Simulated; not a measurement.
# LaNi2Ge2: properties at the relaxed cell, part 2 of 4

This session takes LaNi2Ge2 and sets out to relax it again with other functionals.

DFT PBE, scalar-relativistic, plane waves, PAW. The steps go on from the part before. Steps at another level of theory say so in their titles or inputs.

## (3) Relaxing with PBE+D3(BJ)

Contents of input.yaml:

```yaml
crystal:
  lattice:
    - [-2.1042279334, 2.1042279334, 4.9828927961]
    - [2.1042279334, -2.1042279334, 4.9828927961]
    - [2.1042279334, 2.1042279334, -4.9828927961]
  atoms:
    - { symbol: La, position: [0.0, 0.0, 0.0] }
    - { symbol: Ni, position: [0.25, 0.75, 0.5] }
    - { symbol: Ni, position: [0.75, 0.25, 0.5] }
    - { symbol: Ge, position: [0.6350542999, 0.6350542999, 0.0] }
    - { symbol: Ge, position: [0.3649457001, 0.3649457001, 0.0] }
basis:
  ecutwfc: 420
kpoints:
  mp_grid: { grid: [12, 12, 12] }
hamiltonian:
  xc: pbe
  dispersion: d3bj
scf:
  occupations: { method: gaussian, width: 0.1 }
output:
  forces: true
  stress: true
  eigenvalues: true
relax:
  adjacent_minimum: "off"
  f_tol: 0.005
  max_steps: 50
  cell: { stress_tol: 0.05 }
```

Launch:

```bash
dft run input.yaml --threads 2 --pin off --max-ram 5120MiB --backend cpu --events-out ev --progress --plain --runs-dir out
```

Output:

```text
Warning: RAYON_NUM_THREADS=2 ignored (pool sized by the plan → 2); use --threads N
Engine: dft, aarch64-unknown-linux-gnu
Pseudopotentials: kind: paw
Pseudopotential: La, paw, valence charge 11, recommended cutoff 420 eV (normal), La.paw
Pseudopotential: Ni, paw, valence charge 18, recommended cutoff 420 eV (normal), Ni.paw
Pseudopotential: Ge, paw, valence charge 14, recommended cutoff 420 eV (normal), Ge.paw
Functional definition: PBE
  parameter kappa = 0.804
  parameter beta = 0.06672455060314922
  exchange = pbe_x(kappa = kappa, mu = beta*pi^2/3)
  correlation = pbe_c(beta = beta)
Crystal: 5 atoms, lattice volume = 88.253 Å³
Basis set: ecut = 420 eV, 1677 PW (Γ), exchange–correlation on 80×80×80 points (8 copies of the dense FFT grid, shifted against one another)
Bands: 45, of which v1, the nominal top of the filled ones, is band 38 counted from 1 (37 counted from 0)
Symmetry: 16 space group operations
Space group: I4/mmm (ITA 139), of the structure as read, at distance tolerance 4.5e-5 Å
k-points: 163 of 1728
Non-local potential: La, projectors of the file, l = 0: 3, l = 1: 2, l = 2: 2, l = 3: 3
Non-local potential: Ni, projectors of the file, l = 0: 3, l = 1: 2, l = 2: 3, l = 3: 1
Non-local potential: Ge, projectors of the file, l = 0: 2, l = 1: 2, l = 2: 3, l = 3: 1
PAW form: soft (Blöchl's): semilocal exchange-correlation on the pseudo side does not see the compensation charge
PAW one-centre angular grid: La, 590 points (default); XC on 64 Gauss nodes
PAW one-centre angular grid: Ni, 590 points (default); XC on 64 Gauss nodes
PAW one-centre angular grid: Ge, 590 points (default); XC on 64 Gauss nodes
Initial density: superposition of atomic densities (neutral atoms: chi_scale 0, normalization atom), corrected by the library's trained network
Initial wavefunctions: pseudopotential atomic-orbital guess
Functional: x = pbe(κ = 0.804, μ = 0.2195149727645171), c = pbe(β = 0.06672455060314922)
SCF iter   1: F=—  HF=-26525.049932 eV  |F-HF|=—  |Δ(HF+E_count)|=         —  Δρ=4.26e-3  dr2=1.59e-2  ethr=1.77e-3  ⟨swp⟩=5.9  Hψ=25011  notcnv=0
preconditioner: auto → Kerker (q_TF=auto, 2.655 Å⁻¹)  [metal: Δε(μ)=0.003 eV  Ē_g=13.718 eV  σ=0.100 eV  W_gap=0.02  n_scr=32 (ndim 8)  ℏωp=29.8 eV  f_vac=0.000  D(μ)=4.31/eV (n_scr^D=32)]
SCF iter   2: F=—  HF=-26525.048432 eV  |F-HF|=—  |Δ(HF+E_count)|=   1.50e-3  Δρ=9.73e-4  dr2=1.49e-3  ethr=2.12e-5  ⟨swp⟩=2.5  Hψ=13300  notcnv=0
SCF iter   3: F=—  HF=-26525.048373 eV  |F-HF|=—  |Δ(HF+E_count)|=   5.90e-5  Δρ=4.77e-4  dr2=4.08e-4  ethr=1.99e-6  ⟨swp⟩=2.0  Hψ=9545  notcnv=0
SCF iter   4: F=—  HF=-26525.048350 eV  |F-HF|=—  |Δ(HF+E_count)|=   2.34e-5  Δρ=1.21e-4  dr2=1.45e-5  ethr=5.45e-7  ⟨swp⟩=2.0  Hψ=10819  notcnv=0
SCF iter   5: F=—  HF=-26525.048349 eV  |F-HF|=—  |Δ(HF+E_count)|=   8.24e-7  Δρ=8.91e-5  dr2=5.49e-6  ethr=1.93e-8  ⟨swp⟩=2.1  Hψ=12999  notcnv=0
SCF iter   6: F=—  HF=-26525.048348 eV  |F-HF|=—  |Δ(HF+E_count)|=   7.94e-7  Δρ=2.43e-5  dr2=5.63e-7  ethr=7.33e-9  ⟨swp⟩=2.0  Hψ=11909  notcnv=0
SCF iter   7: F=—  HF=-26525.048348 eV  |F-HF|=—  |Δ(HF+E_count)|=   4.36e-8  Δρ=1.93e-5  dr2=2.07e-7  ethr=1.33e-10  ⟨swp⟩=9.3  Hψ=34361  notcnv=0
SCF iter   8: F=-26525.048348 eV  HF=-26525.048348 eV  |F-HF|=1.31e-8  |Δ(HF+E_count)|=   8.52e-8  Δρ=3.02e-6  dr2=2.30e-8  ethr=1.33e-10  ⟨swp⟩=5.4  Hψ=28849  notcnv=0
SCF 1 converged in 8 iterations: F = -26525.048348 eV  dr2 = 2.30e-8
relax step   1: F+E_penalty+E_count = -26525.04834816 eV  Δ(F+E_penalty+E_count) = +0.000e0 eV  max|allowed force component| = 1.265e-2 eV/Å  Δτ_max = 0.0000 Å  P = -3.664 GPa  Ω = 88.253 Å³  (8 SCF iters, dr2 threshold 1.00e-7 eV, accepted)
Crystal: 5 atoms, lattice volume = 84.692 Å³
Basis set: ecut = 420 eV, 1661 PW (Γ), exchange–correlation on 80×80×80 points (8 copies of the dense FFT grid, shifted against one another)
Initial density: handed on by an earlier stage of this run
Initial wavefunctions: those handed on with the density
iter 1 solved again at ethr=3.46e-5 eV; its pass at ethr=3.10e-3 eV (dr2=2.60e-2 eV) is discarded
SCF iter   1: F=—  HF=-26525.086712 eV  |F-HF|=—  |Δ(HF+E_count)|=         —  Δρ=5.59e-3  dr2=2.66e-2  ethr=3.46e-5  ⟨swp⟩=2.0  Hψ=35312  notcnv=0
preconditioner: auto → Kerker (q_TF=auto, 2.674 Å⁻¹)  [metal: Δε(μ)=0.013 eV  Ē_g=13.790 eV  σ=0.100 eV  W_gap=0.07  n_scr=32 (ndim 8)  ℏωp=30.5 eV  f_vac=0.000  D(μ)=4.34/eV (n_scr^D=36)]
SCF iter   2: F=—  HF=-26525.084331 eV  |F-HF|=—  |Δ(HF+E_count)|=   2.38e-3  Δρ=1.61e-3  dr2=3.44e-3  ethr=3.46e-5  ⟨swp⟩=1.8  Hψ=7856  notcnv=0
SCF iter   3: F=—  HF=-26525.083760 eV  |F-HF|=—  |Δ(HF+E_count)|=   5.71e-4  Δρ=6.48e-4  dr2=7.09e-4  ethr=4.59e-6  ⟨swp⟩=2.0  Hψ=12086  notcnv=0
SCF iter   4: F=—  HF=-26525.083658 eV  |F-HF|=—  |Δ(HF+E_count)|=   1.02e-4  Δρ=2.49e-4  dr2=4.88e-5  ethr=9.45e-7  ⟨swp⟩=2.0  Hψ=11691  notcnv=0
SCF iter   5: F=—  HF=-26525.083660 eV  |F-HF|=—  |Δ(HF+E_count)|=   2.73e-6  Δρ=1.10e-4  dr2=8.63e-6  ethr=6.51e-8  ⟨swp⟩=2.0  Hψ=11798  notcnv=0
SCF iter   6: F=—  HF=-26525.083654 eV  |F-HF|=—  |Δ(HF+E_count)|=   5.96e-6  Δρ=3.62e-5  dr2=1.33e-6  ethr=1.15e-8  ⟨swp⟩=2.0  Hψ=12312  notcnv=0
SCF iter   7: F=-26525.083654 eV  HF=-26525.083655 eV  |F-HF|=1.42e-7  |Δ(HF+E_count)|=   2.07e-7  Δρ=1.20e-5  dr2=1.99e-7  ethr=6.67e-10  ⟨swp⟩=7.8  Hψ=33052  notcnv=0
SCF 2 converged in 7 iterations: F = -26525.083654 eV  dr2 = 1.99e-7
relax step   2: F+E_penalty+E_count = -26525.08365437 eV  Δ(F+E_penalty+E_count) = -3.531e-2 eV  max|allowed force component| = 1.253e-1 eV/Å  Δτ_max = 0.0286 Å  P = +0.472 GPa  Ω = 84.692 Å³  energy of the carried Pulay correction = +7.358e-4 eV  (7 SCF iters, dr2 threshold 5.00e-7 eV, accepted)
Crystal: 5 atoms, lattice volume = 85.258 Å³
iter 1 solved again at ethr=1.89e-6 eV; its pass at ethr=3.10e-3 eV (dr2=1.41e-3 eV) is discarded
SCF iter   1: F=—  HF=-26525.085749 eV  |F-HF|=—  |Δ(HF+E_count)|=         —  Δρ=1.24e-3  dr2=1.40e-3  ethr=1.89e-6  ⟨swp⟩=2.0  Hψ=33230  notcnv=0
preconditioner: auto → Kerker (q_TF=auto, 2.671 Å⁻¹)  [metal: Δε(μ)=0.017 eV  Ē_g=13.841 eV  σ=0.100 eV  W_gap=0.10  n_scr=32 (ndim 8)  ℏωp=30.4 eV  f_vac=0.000  D(μ)=4.30/eV (n_scr^D=36)]
SCF iter   2: F=—  HF=-26525.085646 eV  |F-HF|=—  |Δ(HF+E_count)|=   1.03e-4  Δρ=4.47e-4  dr2=2.61e-4  ethr=1.86e-6  ⟨swp⟩=1.2  Hψ=7379  notcnv=0
SCF iter   3: F=—  HF=-26525.085619 eV  |F-HF|=—  |Δ(HF+E_count)|=   2.69e-5  Δρ=1.31e-4  dr2=3.55e-5  ethr=3.48e-7  ⟨swp⟩=2.0  Hψ=8893  notcnv=0
SCF iter   4: F=—  HF=-26525.085615 eV  |F-HF|=—  |Δ(HF+E_count)|=   4.32e-6  Δρ=4.89e-5  dr2=2.19e-6  ethr=4.73e-8  ⟨swp⟩=2.0  Hψ=12599  notcnv=0
iter 5 did not close the SCF: its close was put off for the readings that it lacked (scf_convergence_deferred on its scf_iter line)
SCF iter   5: F=-26525.085614 eV  HF=-26525.085615 eV  |F-HF|=4.97e-7  |Δ(HF+E_count)|=   4.22e-7  Δρ=1.50e-5  dr2=2.10e-7  ethr=2.92e-9  ⟨swp⟩=2.0  Hψ=12396  notcnv=0
SCF iter   6: F=-26525.085614 eV  HF=-26525.085614 eV  |F-HF|=4.65e-8  |Δ(HF+E_count)|=   1.80e-7  Δρ=9.27e-6  dr2=9.05e-8  ethr=2.80e-10  ⟨swp⟩=4.8  Hψ=31621  notcnv=0
SCF 3 converged in 6 iterations: F = -26525.085614 eV  dr2 = 9.05e-8
relax step   3: F+E_penalty+E_count = -26525.08561431 eV  Δ(F+E_penalty+E_count) = -1.960e-3 eV  max|allowed force component| = 4.133e-2 eV/Å  Δτ_max = 0.0097 Å  P = -0.184 GPa  Ω = 85.258 Å³  energy of the carried Pulay correction = +6.169e-4 eV  (6 SCF iters, dr2 threshold 5.00e-7 eV, accepted)
Crystal: 5 atoms, lattice volume = 85.207 Å³
iter 1 solved again at ethr=2.33e-8 eV; its pass at ethr=3.10e-3 eV (dr2=1.74e-5 eV) is discarded
SCF iter   1: F=—  HF=-26525.085780 eV  |F-HF|=—  |Δ(HF+E_count)|=         —  Δρ=1.47e-4  dr2=1.70e-5  ethr=2.33e-8  ⟨swp⟩=2.1  Hψ=32515  notcnv=0
preconditioner: auto → Kerker (q_TF=auto, 2.671 Å⁻¹)  [metal: Δε(μ)=0.018 eV  Ē_g=13.831 eV  σ=0.100 eV  W_gap=0.10  n_scr=32 (ndim 8)  ℏωp=30.4 eV  f_vac=0.000  D(μ)=4.32/eV (n_scr^D=36)]
SCF iter   2: F=—  HF=-26525.085785 eV  |F-HF|=—  |Δ(HF+E_count)|=   5.24e-6  Δρ=8.56e-5  dr2=8.39e-6  ethr=2.27e-8  ⟨swp⟩=1.0  Hψ=7335  notcnv=0
SCF iter   3: F=—  HF=-26525.085784 eV  |F-HF|=—  |Δ(HF+E_count)|=   1.42e-6  Δρ=1.47e-5  dr2=1.70e-7  ethr=1.12e-8  ⟨swp⟩=2.0  Hψ=9714  notcnv=0
iter 4 did not close the SCF: its close was put off for the readings that it lacked (scf_convergence_deferred on its scf_iter line)
SCF iter   4: F=-26525.085784 eV  HF=-26525.085784 eV  |F-HF|=4.62e-8  |Δ(HF+E_count)|=   1.19e-8  Δρ=5.46e-6  dr2=2.51e-8  ethr=2.27e-10  ⟨swp⟩=2.0  Hψ=13358  notcnv=0
iter 5 did not close the SCF: its close was put off for the readings that it lacked (scf_convergence_deferred on its scf_iter line)
SCF iter   5: F=-26525.085784 eV  HF=-26525.085784 eV  |F-HF|=3.59e-9  |Δ(HF+E_count)|=   1.76e-8  Δρ=2.03e-6  dr2=5.56e-9  ethr=3.35e-11  ⟨swp⟩=2.0  Hψ=11777  notcnv=0
SCF iter   6: F=-26525.085784 eV  HF=-26525.085784 eV  |F-HF|=1.60e-10  |Δ(HF+E_count)|=   1.41e-9  Δρ=6.71e-7  dr2=4.55e-10  ethr=7.41e-12  ⟨swp⟩=3.1  Hψ=25895  notcnv=0
SCF 4 converged in 6 iterations: F = -26525.085784 eV  dr2 = 4.55e-10
relax step   4: F+E_penalty+E_count = -26525.08578376 eV  Δ(F+E_penalty+E_count) = -1.694e-4 eV  max|allowed force component| = 1.557e-2 eV/Å  Δτ_max = 0.0021 Å  P = -0.082 GPa  Ω = 85.207 Å³  energy of the carried Pulay correction = +6.276e-4 eV  (6 SCF iters, dr2 threshold 1.07e-7 eV, accepted)
Crystal: 5 atoms, lattice volume = 85.162 Å³
iter 1 solved again at ethr=5.13e-9 eV; its pass at ethr=3.10e-3 eV (dr2=3.85e-6 eV) is discarded
SCF iter   1: F=—  HF=-26525.085818 eV  |F-HF|=—  |Δ(HF+E_count)|=         —  Δρ=9.60e-5  dr2=3.84e-6  ethr=5.13e-9  ⟨swp⟩=2.4  Hψ=32744  notcnv=0
preconditioner: auto → Kerker (q_TF=auto, 2.671 Å⁻¹)  [metal: Δε(μ)=0.018 eV  Ē_g=13.833 eV  σ=0.100 eV  W_gap=0.10  n_scr=32 (ndim 8)  ℏωp=30.4 eV  f_vac=0.000  D(μ)=4.32/eV (n_scr^D=36)]
SCF iter   2: F=—  HF=-26525.085824 eV  |F-HF|=—  |Δ(HF+E_count)|=   6.04e-6  Δρ=4.52e-5  dr2=1.38e-6  ethr=5.12e-9  ⟨swp⟩=2.0  Hψ=8554  notcnv=0
SCF iter   3: F=—  HF=-26525.085824 eV  |F-HF|=—  |Δ(HF+E_count)|=   1.89e-7  Δρ=1.49e-5  dr2=2.61e-7  ethr=1.84e-9  ⟨swp⟩=2.0  Hψ=8500  notcnv=0
SCF iter   4: F=—  HF=-26525.085824 eV  |F-HF|=—  |Δ(HF+E_count)|=   5.35e-8  Δρ=6.33e-6  dr2=3.61e-8  ethr=3.48e-10  ⟨swp⟩=2.0  Hψ=11584  notcnv=0
iter 5 did not close the SCF: its close was put off for the readings that it lacked (scf_convergence_deferred on its scf_iter line)
SCF iter   5: F=-26525.085824 eV  HF=-26525.085824 eV  |F-HF|=8.37e-10  |Δ(HF+E_count)|=   2.77e-9  Δρ=1.23e-6  dr2=1.00e-9  ethr=4.81e-11  ⟨swp⟩=2.1  Hψ=11473  notcnv=0
SCF iter   6: F=-26525.085824 eV  HF=-26525.085824 eV  |F-HF|=6.88e-10  |Δ(HF+E_count)|=  8.00e-11  Δρ=7.66e-7  dr2=4.15e-10  ethr=1.34e-12  ⟨swp⟩=3.0  Hψ=26592  notcnv=0
SCF 5 converged in 6 iterations: F = -26525.085824 eV  dr2 = 4.15e-10
relax step   5: F+E_penalty+E_count = -26525.08582373 eV  Δ(F+E_penalty+E_count) = -3.997e-5 eV  max|allowed force component| = 9.775e-5 eV/Å  Δτ_max = 0.0012 Å  P = -0.000 GPa  Ω = 85.162 Å³  energy of the carried Pulay correction = +6.368e-4 eV  (6 SCF iters, dr2 threshold 2.29e-8 eV, accepted)
Initial wavefunctions: pseudopotential atomic-orbital guess (no wavefunctions were taken with the density)
iter 1 solved again at ethr=1.86e-7 eV; its pass at ethr=3.10e-3 eV (dr2=1.39e-4 eV) is discarded
SCF iter   1: F=—  HF=-26525.085129 eV  |F-HF|=—  |Δ(HF+E_count)|=         —  Δρ=3.39e-5  dr2=1.97e-7  ethr=1.86e-7  ⟨swp⟩=4.0  Hψ=46178  notcnv=0
SCF iter   2: F=—  HF=-26525.085134 eV  |F-HF|=—  |Δ(HF+E_count)|=   5.59e-6  Δρ=4.36e-5  dr2=1.08e-6  ethr=2.63e-10  ⟨swp⟩=3.0  Hψ=14907  notcnv=0
SCF iter   3: F=—  HF=-26525.085134 eV  |F-HF|=—  |Δ(HF+E_count)|=   7.53e-8  Δρ=1.08e-5  dr2=5.68e-8  ethr=2.63e-10  ⟨swp⟩=2.0  Hψ=10106  notcnv=0
SCF iter   4: F=—  HF=-26525.085134 eV  |F-HF|=—  |Δ(HF+E_count)|=   9.19e-9  Δρ=4.05e-6  dr2=1.06e-8  ethr=7.57e-11  ⟨swp⟩=2.4  Hψ=12731  notcnv=0
SCF iter   5: F=—  HF=-26525.085134 eV  |F-HF|=—  |Δ(HF+E_count)|=   1.03e-9  Δρ=7.60e-7  dr2=4.04e-10  ethr=1.41e-11  ⟨swp⟩=2.0  Hψ=11149  notcnv=0
SCF iter   6: F=—  HF=-26525.085134 eV  |F-HF|=—  |Δ(HF+E_count)|=  8.15e-10  Δρ=5.10e-7  dr2=2.39e-10  ethr=1.00e-12  ⟨swp⟩=2.0  Hψ=13043  notcnv=0
SCF iter   7: F=-26525.085134 eV  HF=-26525.085134 eV  |F-HF|=0.00e0  |Δ(HF+E_count)|=  1.46e-11  Δρ=7.86e-8  dr2=7.75e-12  ethr=1.00e-12  ⟨swp⟩=4.2  Hψ=28198  notcnv=0
SCF 6 converged in 7 iterations: F = -26525.085134 eV  dr2 = 7.75e-12
relax step   6: F+E_penalty+E_count = -26525.08513427 eV  Δ(F+E_penalty+E_count) = +6.895e-4 eV  max|allowed force component| = 6.873e-5 eV/Å  Δτ_max = 0.0000 Å  P = +0.008 GPa  Ω = 85.162 Å³  stress off target by 1.27e-2 GPa  SCF on the basis re-selected at this cell (its energy is not comparable with the rows above)  (7 SCF iters)
basis re-selected at this cell: Δ(F+E_penalty+E_count) = +6.895e-4 eV, ΔP = +0.008 GPa vs the last step (what re-selecting the basis moved, of the pressure what is left beyond the Pulay correction that the steps carried, after the strain that the cell walked since its last selection, with what the two solves' SCF thresholds leave and, on support functions, any second-order correction that the steps lacked; it is no measure of the basis error at this ecutwfc). This SCF's stress stands 1.27e-2 GPa from its target on what of the cell is left free (relax.cell.stress_tol is 5.00e-2 GPa) and its largest allowed force component is 6.87e-5 eV/Å (relax.f_tol is 5.00e-3 eV/Å): within both
SCF converged after 7 iterations
Free energy (F): -26525.085134 eV
Harris-Foulkes:  -26525.085134 eV  (|F-HF|=0.00e0)
Internal energy: -26525.063521 eV  (E = F + TS)
E sigma→0 (E₀):  -26525.074327 eV
Entropy (-TS):   -0.021614 eV (-4.323 meV/atom)
Fermi energy:    14.253953 eV
--- Per-component energies (eV) ---
  E_band       = -836.368931
  E_kinetic    = 988.266587
  E_local      = -13991.852331  (includes V_loc(G=0)·N_el)
  E_nonlocal   = 2210.075495
  E_hartree    = 6105.108947
  E_xc         = -463.182954
  E_vxc        = -499.764048  (∫ρ·V_xc dr)
  E_paw        = -12722.800319  (= ΣΔE_a)
  E_vpaw       = -1753.314146  (= ΣTr[D̂ρ^β])
  E_aug_tail   = 0.001781  (compensation charges beyond the density's cutoff)
  E_ewald      = -8648.506378
  E_disp       = -2.174348  (pairwise vdW)
  E_smearing   = -0.021614  (= −TS)
  E_closure    = 0.000000  (closes the sum)
  Σ components = -26525.085134   (vs F -26525.085134, Δ=0.00e0)
--- Forces (eV/Å), atoms counted from 1 ---
  atom   1  La    -0.00000000     0.00000000    -0.00000000
  atom   2  Ni     0.00000000    -0.00000000     0.00000000
  atom   3  Ni     0.00000000    -0.00000000     0.00000000
  atom   4  Ge     0.00000000     0.00000000     0.00006873
  atom   5  Ge     0.00000000     0.00000000    -0.00006873
  max |Σ_I F_I| component: 4.16e-17 eV/Å
--- Stress (GPa, compression-positive) ---
        0.005105      -0.000000      -0.000000
       -0.000000       0.005105       0.000000
        0.000000      -0.000000       0.012741
  P = ⅓ Tr σ = 0.0077 GPa (0.077 kbar)
--- Band table (eV; the first three rows and the last of 163) ---
  k-point 0: bands = ["-88.7536", "-88.7516", "-49.1795", "-49.1766", "-49.1649", "-49.1649", "-49.1491", "-49.1491", "-17.8242", "-9.8615", "-9.8077", "-9.8077", "-9.7609", "-9.7609", "-9.7455", "-9.7428", "-9.7324", "-9.7292", "-9.7166", "-1.6771", "-1.5063", "-1.5063", "3.3217", "7.0153", "9.0901", "11.4190", "11.4190", "11.7292", "12.0676", "12.0676", "12.4214", "12.6765", "12.9699", "12.9699", "13.0315", "13.0384", "13.5143", "13.8391", "15.6587", "15.6587", "16.2036", "16.8738", "16.9984", "17.0095", "17.0095"]
  k-point 1: bands = ["-88.7536", "-88.7516", "-49.1794", "-49.1767", "-49.1650", "-49.1638", "-49.1502", "-49.1490", "-17.8211", "-9.8616", "-9.8083", "-9.8079", "-9.7613", "-9.7606", "-9.7452", "-9.7422", "-9.7324", "-9.7287", "-9.7170", "-1.6708", "-1.5522", "-1.5283", "3.4699", "6.9604", "9.2022", "11.2051", "11.4499", "11.7136", "11.8000", "11.9705", "12.6463", "12.6694", "12.8810", "12.9815", "13.0078", "13.0250", "13.6406", "13.8280", "15.1653", "15.8436", "16.4104", "16.8744", "16.9966", "16.9972", "16.9975"]
  k-point 2: bands = ["-88.7534", "-88.7518", "-49.1792", "-49.1770", "-49.1653", "-49.1606", "-49.1535", "-49.1487", "-17.8126", "-9.8618", "-9.8099", "-9.8085", "-9.7622", "-9.7597", "-9.7444", "-9.7407", "-9.7322", "-9.7277", "-9.7180", "-1.6572", "-1.6540", "-1.5879", "3.8520", "6.8408", "9.4162", "10.8213", "10.9752", "11.5425", "11.9029", "11.9153", "12.6578", "12.7845", "12.7885", "12.8539", "12.9552", "13.2603", "13.7481", "13.8424", "14.5332", "16.2372", "16.7284", "16.8699", "16.9551", "16.9563", "16.9701"]
  k-point 162: bands = ["-88.7536", "-88.7516", "-49.1796", "-49.1766", "-49.1649", "-49.1649", "-49.1491", "-49.1491", "-17.8220", "-9.8655", "-9.8151", "-9.8151", "-9.7531", "-9.7531", "-9.7501", "-9.7383", "-9.7253", "-9.7237", "-9.7232", "-1.8417", "-1.5110", "-1.5110", "4.7078", "4.9784", "10.3103", "11.2398", "11.2398", "11.7520", "11.9229", "11.9229", "11.9527", "11.9588", "13.0311", "13.5142", "13.5209", "13.5209", "14.6658", "15.3241", "16.3090", "16.4415", "16.6605", "16.6605", "16.9108", "17.1579", "17.1579"]
--- Relaxed structure (5 steps of the walk, 5 accepted, 1 SCFs on fresh bases) ---
  F+E_penalty+E_count = -26525.08513427 eV   max|allowed force component| = 6.873e-5 eV/Å   (the final SCF, on the basis selected at the relaxed cell)
  cell:  # Å, volume = 85.1624 Å³
    - [-2.0815093169869296, 2.0815093169869296, 4.91395265482937]
    - [2.0815093169869296, -2.0815093169869296, 4.91395265482937]
    - [2.0815093169869296, 2.0815093169869296, -4.91395265482937]
  atoms:
    - { symbol: La, position: [9.573735085510922e-20, 9.573735085510927e-20, -1.537362185015715e-36] }
    - { symbol: Ni, position: [0.25, 0.75, 0.5] }
    - { symbol: Ni, position: [0.75, 0.25, 0.5] }
    - { symbol: Ge, position: [0.6334858412332695, 0.6334858412332695, -6.612264248485721e-35] }
    - { symbol: Ge, position: [0.3665141587667306, 0.3665141587667306, -1.8889292770726903e-36] }
```

It took 2 min on 2 threads of Arm Neoverse V2, shared host; peak memory 0.77 GiB.

Relaxation path:

| step | energy from step 1 (eV/cell) | largest force component (eV/Å) | pressure (GPa) | volume (Å³) |
| --- | --- | --- | --- | --- |
| 1 | 0.0000 | 0.0126 | -3.66 | 88.25 |
| 2 | -0.0353 | 0.1253 | 0.47 | 84.69 |
| 3 | -0.0373 | 0.0413 | -0.18 | 85.26 |
| 4 | -0.0374 | 0.0156 | -0.08 | 85.21 |
| 5 | -0.0375 | 0.0001 | 0.00 | 85.16 |
| 6 | -0.0368 | 0.0001 | 0.01 | 85.16 |

Step 1 is the start. Step 6 repeats the geometry before it on a plane-wave basis chosen anew for that cell, so its energy need not be comparable with the rows above.

Lengths and angles in the start's conventional setting:

|  | before | after | change |
| --- | --- | --- | --- |
| a (Å) | 4.208 | 4.163 | -1.1 % |
| b (Å) | 4.208 | 4.163 | -1.1 % |
| c (Å) | 9.966 | 9.828 | -1.4 % |
| volume (Å³/atom) | 17.65 | 17.03 | -3.5 % |
| shortest distance (Å) | 2.396 | 2.376 | -0.8 % |
| space group (0.01 Å) | I4/mmm | I4/mmm | same |

Forces and stress were held to the start's 16 operations: a distortion of lower symmetry was not tested.

(Continued in part 3 of 4.)
